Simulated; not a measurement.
# The first electron to leave Ge

Aim: remove one electron from each of the outer sub-shells of Ge ([Ar] 3d10 4s2 4p(1/2: 2, 3/2: 0)) in turn, let the ion relax, and find the cheapest removal. The parent's configuration is the lowest that an earlier search found at this level.

The numbers are computed with a radial shooting solver on a logarithmic mesh, Libxc functionals (Dirac Kohn-Sham, relativistic LDA (MacDonald-Vosko exchange, VWN5 correlation), spin-unpolarised, spherical densities, finite nucleus), except any that are marked as measured or tabulated.

1 further run of the same task is left out (set aside as unsound or not needed).

## (1) The system

| Item | Value |
| --- | --- |
| element | germanium (Z = 32) |
| charge | 0 |
| electrons | 32 |
| configuration | [Ar] 3d10 4s2 4p(1/2: 2, 3/2: 0) |
| nuclear rms radius | 4.0742 fm |

A shell typed twice in an input gives the lower j, then the higher j.

## (2) The parent, Ge

Input:

```text
Z 32
configuration [Ar] 3d10 4s2 4p2 4p0
relativity Dirac
functional lda_x_rel,vwn5
spin unpolarised
j_filling energy
nucleus finite rms 4.0742 fm
c 137.035999084
```

## (3) Remove 4p1/2: [Ar] 3d10 4s2 4p(1/2: 1, 3/2: 0)

Changes since step 2:

```diff
@@ -1,3 +1,3 @@
 Z 32
-configuration [Ar] 3d10 4s2 4p2 4p0
+configuration [Ar] 3d10 4s2 4p1 4p0
 relativity Dirac
```

## (4) Remove 4s1/2: [Ar] 3d10 4s1 4p(1/2: 2, 3/2: 0)

Changes since step 3:

```diff
@@ -1,3 +1,3 @@
 Z 32
-configuration [Ar] 3d10 4s2 4p1 4p0
+configuration [Ar] 3d10 4s1 4p2 4p0
 relativity Dirac
```

## (5) Remove 3d5/2: [Ar] 3d(3/2: 4, 5/2: 5) 4s2 4p(1/2: 2, 3/2: 0)

Changes since step 4:

```diff
@@ -1,3 +1,3 @@
 Z 32
-configuration [Ar] 3d10 4s1 4p2 4p0
+configuration [Ar] 3d4 3d5 4s2 4p2 4p0
 relativity Dirac
```

## (6) Remove 3d3/2: [Ar] 3d(3/2: 3, 5/2: 6) 4s2 4p(1/2: 2, 3/2: 0)

Changes since step 5:

```diff
@@ -1,3 +1,3 @@
 Z 32
-configuration [Ar] 3d4 3d5 4s2 4p2 4p0
+configuration [Ar] 3d3 3d6 4s2 4p2 4p0
 relativity Dirac
```

**Question.** What will these runs give? Wanted: for each run, case; final configuration; Δ-SCF; −ε of the level emptied.

As calculated:

| case | final configuration | Δ-SCF (eV) | −ε of the level emptied (eV) |
| --- | --- | --- | --- |
| remove 4p1/2 | [Ar] 3d10 4s2 4p(1/2: 1, 3/2: 0) | 7.723 | 4.102 |
| remove 4s1/2 | [Ar] 3d10 4s1 4p(1/2: 2, 3/2: 0) | 16.285 | 11.820 |
| remove 3d5/2 | [Ar] 3d(3/2: 4, 5/2: 5) 4s2 4p(1/2: 2, 3/2: 0) | 38.586 | 29.204 |
| remove 3d3/2 | [Ar] 3d(3/2: 3, 5/2: 6) 4s2 4p(1/2: 2, 3/2: 0) | 39.212 | 29.790 |

Removal from 4p1/2 costs least (7.723 eV), ahead of 4s1/2 (16.285 eV). 4p1/2 is also the highest occupied level of the parent. NIST lists 7.899 eV (measured), between the same two configurations. Spin polarisation and multiplet splitting are left out, so open shells lie too high by an amount that depends on their filling.

**Sources of the measured values.**

From NIST: ionisation energy of Ge 7.89944 eV.

Cost: 5 timed runs behind this took 0.13 to 5.3 s of wall time each (median 0.14 s), on one thread (processor not recorded).
